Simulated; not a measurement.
# BeBH₃ (singlet): one geometry, many settings at distance Be2–H5 = 1.892 Å

What do other methods and options give for BeBH₃ (singlet) at this geometry, and how long do they take?

The runs use an electronic-structure code, Gaussian basis; the settings change from run to run.

38 further runs of the same task are left out: 22 for a known fault of the program, 13 that didn't finish, 3 set aside as unsound or not needed. Runs told in other sessions of the task aren't counted.

**1. The geometry**

The geometry derives from a PBE0/def2-TZVP stationary point (not a proven minimum). One bond is set to the value named and the two fragments are kept rigid.

5 atoms, charge 0, spin multiplicity 1.

Atoms are counted from 1 here; the program's logs count them from 0.

Bond lengths: B1–Be2 1.873 Å, B1–H3 1.202 Å, B1–H4 1.202 Å. Angles: Be2–B1–H3 123.4°, Be2–B1–H4 123.4°, H3–B1–H4 113.2°.

**2. MRCISD+Q(relaxed)(8,4)/6-31G**

in.yaml

```yaml
crystal:
  periodic: [false, false, false]
  atoms:
    - {symbol: B, position_ang: [0.000000, 0.000000, 0.846593]}
    - {symbol: Be, position_ang: [0.000000, 0.000000, -1.026568]}
    - {symbol: H, position_ang: [0.000000, 1.003181, 1.508449]}
    - {symbol: H, position_ang: [0.000000, -1.003180, 1.508449]}
    - {symbol: H, position_ang: [0.000000, 0.000000, -2.918568]}
basis:
  gaussian: {orbitals: 6-31G}
correlation: {method: fic_mrcisd_q_relaxed, electrons: outside_noble_gas, active_space: {window: {electrons: 8, orbitals: 4}}}
```

Started as:

```console
dft run in.yaml --threads 1 --pin off --events-out ev --progress --plain --max-ram 2393MiB
```

What it wrote:

```text
Functional definition: HF
  name "HF"
  cite "Fock, Z. Phys. 61, 126 (1930) doi:10.1007/BF01340294"
  parent pbe
  exchange = exact_x
  correlation = 0
347 factors; integrals over basis functions are off by at most 2.5e-4 eV
mean field evaluation 1: about -1112.9872 eV, gradient 1.2e1 eV
mean field evaluation 2: about -1112.9809 eV, gradient 1.2e1 eV
mean field evaluation 4: about -1113.9895 eV, gradient 7.5e-1 eV
mean field evaluation 8: about -1113.9938 eV, gradient 2.3e-4 eV
mean field -1113.99375266 eV, -40.9385153180 hartree, gradient 1.7e-6 eV, S^2 0.000000; 0 other end points of the search recorded, 0 dependent functions left out
reference -1113.99375266 eV, -40.9385153180 hartree; 6, 6 occupied and 18, 18 virtual orbitals, 347 factors
state -1113.99375266 eV, -40.9385153180 hartree
contracted CI cycle   1: correlation 0.00000000 eV, 0.0000000000 hartree, residual 1.10e1 eV
contracted CI cycle   2: correlation -2.54757221 eV, -0.0936215519 hartree, residual 2.02e0 eV
contracted CI cycle   3: correlation -2.67322834 eV, -0.0982393295 hartree, residual 5.98e-1 eV
contracted CI cycle   4: correlation -2.68298310 eV, -0.0985978104 hartree, residual 1.83e-1 eV
contracted CI cycle   5: correlation -2.68400720 eV, -0.0986354454 hartree, residual 5.88e-2 eV
contracted CI cycle   6: correlation -2.68410897 eV, -0.0986391853 hartree, residual 2.00e-2 eV
contracted CI cycle   7: correlation -2.68412186 eV, -0.0986396591 hartree, residual 8.01e-3 eV
contracted CI cycle   8: correlation -2.68412383 eV, -0.0986397313 hartree, residual 2.95e-3 eV
contracted CI cycle   9: correlation -2.68412406 eV, -0.0986397398 hartree, residual 1.04e-3 eV
state -1113.99375266 eV, -40.9385153180 hartree; corrected -1116.88735355 eV, -41.0448531896 hartree
Total energy: -1116.88735355 eV, -41.0448531896 hartree
```

Run time: 0.3 s. Hardware: 1 thread of AMD EPYC 9B14, shared host.

From the report: 1 determinant; active occupations 2.00, 2.00, 2.00, 2.00.

**3. HF/6-31++G****

in.yaml, as its differences from that of step 2:

```diff
@@ -9,3 +9,5 @@
 basis:
-  gaussian: {orbitals: 6-31G}
-correlation: {method: fic_mrcisd_q_relaxed, electrons: outside_noble_gas, active_space: {window: {electrons: 8, orbitals: 4}}}
+  gaussian: {orbitals: "6-31++G**"}
+magnetization: {spin_polarized: false}
+hamiltonian: {xc: hf}
+output: {forces: true, orbitals: {seedname: orbitals}}
```

Launched as before.

What it wrote, cut to the lines that bear on the results:

```text
Functional definition: HF
  name "HF"
  cite "Fock, Z. Phys. 61, 126 (1930) doi:10.1007/BF01340294"
  parent pbe
[...]
496 factors; integrals over basis functions are off by at most 1.4e-3 eV
[...]
mean field -1114.46781913 eV, -40.9559369395 hartree, gradient 7.2e-6 eV, S^2 0.000000; 0 other end points of the search recorded, 0 dependent functions left out
[...]
reference -1114.46781913 eV, -40.9559369395 hartree; 6, 6 occupied and 50, 50 virtual orbitals, 496 factors
Total energy: -1114.46781913 eV, -40.9559369395 hartree
Atom 0 at     0.000000     0.000000     0.846593 Å, force     0.000000    -0.000000     0.602937 eV/Å
Atom 1 at     0.000000     0.000000    -1.026568 Å, force    -0.000000    -0.000000    -3.462881 eV/Å
Atom 2 at     0.000000     1.003181     1.508449 Å, force    -0.000000    -0.097048    -0.162431 eV/Å
Atom 3 at     0.000000    -1.003180     1.508449 Å, force    -0.000000     0.097048    -0.162431 eV/Å
Atom 4 at     0.000000     0.000000    -2.918568 Å, force    -0.000000     0.000000     3.184806 eV/Å
Dipole moment:     0.000000    -0.000000     0.336092 e Å
```

It took 0.24 s on 1 thread of AMD EPYC 9B14, shared host.

**4. NEVPT4(SD)(2,2)/6-31G**

in.yaml, as its differences from that of step 3:

```diff
@@ -9,5 +9,3 @@
 basis:
-  gaussian: {orbitals: "6-31++G**"}
-magnetization: {spin_polarized: false}
-hamiltonian: {xc: hf}
-output: {forces: true, orbitals: {seedname: orbitals}}
+  gaussian: {orbitals: 6-31G}
+correlation: {method: fic_nevpt4_sd, electrons: valence, active_space: {window: {electrons: 2, orbitals: 2}, states: [{multiplicity: 1, weights: [1, 1]}]}}
```

Same command.

What it wrote:

```text
Functional definition: HF
  name "HF"
  cite "Fock, Z. Phys. 61, 126 (1930) doi:10.1007/BF01340294"
  parent pbe
  exchange = exact_x
  correlation = 0
549 factors; integrals over basis functions are off by at most 2.3e-7 eV
mean field evaluation 1: about -1112.9872 eV, gradient 1.2e1 eV
mean field evaluation 2: about -1112.9809 eV, gradient 1.2e1 eV
mean field evaluation 4: about -1113.9895 eV, gradient 7.5e-1 eV
mean field evaluation 8: about -1113.9938 eV, gradient 2.3e-4 eV
mean field -1113.99375393 eV, -40.9385153648 hartree, gradient 1.7e-6 eV, S^2 0.000000; 0 other end points of the search recorded, 0 dependent functions left out
reference -1113.99375393 eV, -40.9385153648 hartree; 6, 6 occupied and 18, 18 virtual orbitals, 549 factors
state -1114.01145028 eV, -40.9391656939 hartree
state -1110.02503612 eV, -40.7926676755 hartree
state -1114.01145028 eV, -40.9391656939 hartree; corrected -1116.76879419 eV, -41.0404962135 hartree
state -1110.02503612 eV, -40.7926676755 hartree; corrected -1113.36582030 eV, -40.9154392297 hartree
Total energy: -1115.06730725 eV, -40.9779677216 hartree
```

It took 0.33 s on 1 thread of AMD EPYC 9B14, shared host.

From the report: 2 determinants; active occupations (of the averaged states) 1.49, 0.51.

**5. CCSD/6-31G**

in.yaml, as its differences from that of step 4:

```diff
@@ -10,2 +10,5 @@
   gaussian: {orbitals: 6-31G}
-correlation: {method: fic_nevpt4_sd, electrons: valence, active_space: {window: {electrons: 2, orbitals: 2}, states: [{multiplicity: 1, weights: [1, 1]}]}}
+magnetization: {spin_polarized: false}
+hamiltonian: {xc: {name: PBE0}}
+correlation: {method: ccsd, electrons: outside_noble_gas, diis_vectors: 1}
+output: {forces: true}
```

The command is unchanged.

What it wrote, cut to the lines that bear on the results:

```text
Functional definition: PBE0
  name "PBE0"
  cite "Adamo & Barone, J. Chem. Phys. 110, 6158 (1999) doi:10.1063/1.478522"
  cite "Perdew, Burke & Ernzerhof, Phys. Rev. Lett. 77, 3865 (1996) doi:10.1103/PhysRevLett.77.3865"
  parent pbe
[...]
347 factors; integrals over basis functions are off by at most 2.5e-4 eV
[...]
mean field -1120.84211544 eV, -41.1901880085 hartree, gradient 8.0e-7 eV, S^2 0.000000; 0 other end points of the search recorded, 0 dependent functions left out
2 core orbitals not correlated: weight in the atoms' cores, before any rotation towards them, 1.000 or more for the frozen orbitals, at most 0.000 for the correlated occupied ones
reference -1113.88036061 eV, -40.9343482372 hartree; 4, 4 occupied and 18, 18 virtual orbitals, 347 factors
second order -2.14280567 eV of doubles, -0.06799708 eV of singles
cycle   1  -2.67608699 eV  change   -4.7e-1 eV  update   5.9e-2
[...]
cycle  14  -2.91573512 eV  change   -2.3e-6 eV  update   3.6e-6
[...]
Total energy: -1116.79609573 eV, -41.0414995264 hartree
Atom 0 at     0.000000     0.000000     0.846593 Å, force     0.000000     0.000000     0.229033 eV/Å
Atom 1 at     0.000000     0.000000    -1.026568 Å, force    -0.000000     0.000000    -2.996026 eV/Å
Atom 2 at     0.000000     1.003181     1.508449 Å, force    -0.000000     0.236625     0.060195 eV/Å
Atom 3 at     0.000000    -1.003180     1.508449 Å, force    -0.000000    -0.236625     0.060195 eV/Å
Atom 4 at     0.000000     0.000000    -2.918568 Å, force    -0.000000    -0.000000     2.646604 eV/Å
Dipole moment:     0.000000    -0.000000     0.256939 e Å
```

It took 0.6 s on 1 thread of AMD EPYC 9B14, shared host.

From the report: correlation -2.9157 eV; T1 0.009; largest double amplitude 0.11. The orbitals are Kohn-Sham ones, so correlation energy and T1 don't compare with those on Hartree-Fock orbitals.

**6. CCSDT(Q) on UHF/STO-3G**

in.yaml, as its differences from that of step 5:

```diff
@@ -9,6 +9,5 @@
 basis:
-  gaussian: {orbitals: 6-31G}
-magnetization: {spin_polarized: false}
-hamiltonian: {xc: {name: PBE0}}
-correlation: {method: ccsd, electrons: outside_noble_gas, diis_vectors: 1}
+  gaussian: {orbitals: STO-3G}
+magnetization: {spin_polarized: true, initial_magnetization: 0}
+correlation: {method: ccsdt_q, electrons: valence}
 output: {forces: true}
```

Same command.

What it wrote, cut to the lines that bear on the results:

```text
Functional definition: HF
  name "HF"
  cite "Fock, Z. Phys. 61, 126 (1930) doi:10.1007/BF01340294"
  parent pbe
[...]
200 factors; integrals over basis functions are off by at most 2.2e-7 eV
[...]
mean field -1099.38390094 eV, -40.4016131703 hartree, gradient 5.3e-7 eV, S^2 0.000000; 3 other end points of the search recorded, 0 dependent functions left out
determinant -1099.38390094 eV, -40.4016131703 hartree, with singles and doubles -1101.99732166 eV, -40.4976546105 hartree
determinant -1095.99031145 eV, -40.2769010569 hartree, with singles and doubles -1098.32381845 eV, -40.3626558575 hartree
1 core orbitals not correlated: weight in the atoms' cores, before any rotation towards them, 1.000 or more for the frozen orbitals, at most 0.000 for the correlated occupied ones
reference -1099.38390094 eV, -40.4016131703 hartree; 5, 5 occupied and 7, 7 virtual orbitals, 200 factors
second order -1.71284349 eV of doubles, -0.00000000 eV of singles
cycle   1  -2.26779388 eV  change   -5.5e-1 eV  update   7.2e-2
[...]
cycle  16  -2.65539648 eV  change    2.6e-7 eV  update   1.3e-7
perturbative correction -0.00158312 eV, -0.0000581786 hartree
[...]
Total energy: -1102.04088053 eV, -40.4992553695 hartree
Atom 0 at     0.000000     0.000000     0.846593 Å, force     0.000000     0.000000     0.737461 eV/Å
Atom 1 at     0.000000     0.000000    -1.026568 Å, force     0.000000    -0.000000    -4.045133 eV/Å
Atom 2 at     0.000000     1.003181     1.508449 Å, force     0.000000    -0.241126    -0.302412 eV/Å
Atom 3 at     0.000000    -1.003180     1.508449 Å, force    -0.000000     0.241126    -0.302412 eV/Å
Atom 4 at     0.000000     0.000000    -2.918568 Å, force    -0.000000    -0.000000     3.912496 eV/Å
Dipole moment:    -0.000000     0.000000     0.118967 e Å
```

It took 5.5 s on 1 thread of AMD EPYC 9B14, shared host.

From the report: ⟨S²⟩ of the determinant 0.000 (pure singlet: 0.00); correlation -2.6570 eV; T1 0.007; largest double amplitude 0.18.

**7. All runs side by side**

Where basis and cores are those of an earlier FCI/6-31G run (-1116.8947 eV), and the records show the same count of frozen orbitals and kind of state, the miss against it is given; a blank cell means that this couldn't be shown.

| level | correlated | functions | energy (eV) | from FCI (meV) | time |
| --- | --- | --- | --- | --- | --- |
| MRCISD+Q(relaxed)(8,4)/6-31G | outside noble gas | 24 | -1116.8874 | 7.3 | 0.3 s |
| HF/6-31++G** |  | 56 | -1114.4678 |  | 0.24 s |
| NEVPT4(SD)(2,2)/6-31G (mean of several states) | valence | 24 | -1115.0673 |  | 0.33 s |
| CCSD/6-31G (on PBE0 orbitals) | outside noble gas | 24 | -1116.7961 | 98.6 | 0.6 s |
| CCSDT(Q) on UHF/STO-3G | valence | 13 | -1102.0409 |  | 5.5 s |

**8. Outcome**

| quantity | value |
| --- | --- |
| runs | 5 |
| quickest | HF/6-31++G**, 0.24 s |
| slowest | CCSDT(Q) on UHF/STO-3G, 5.5 s |

**Reading.** Total energies in different bases, with other cores or another treatment of relativity can't be set against each other. CCSDT(Q) on UHF/STO-3G took 23 times as long as HF/6-31++G**; the jobs differ in more than the method. Among the correlated runs with a miss given, it spans +7 to +99 meV. Cores frozen from Kohn-Sham orbitals shift the total energy.
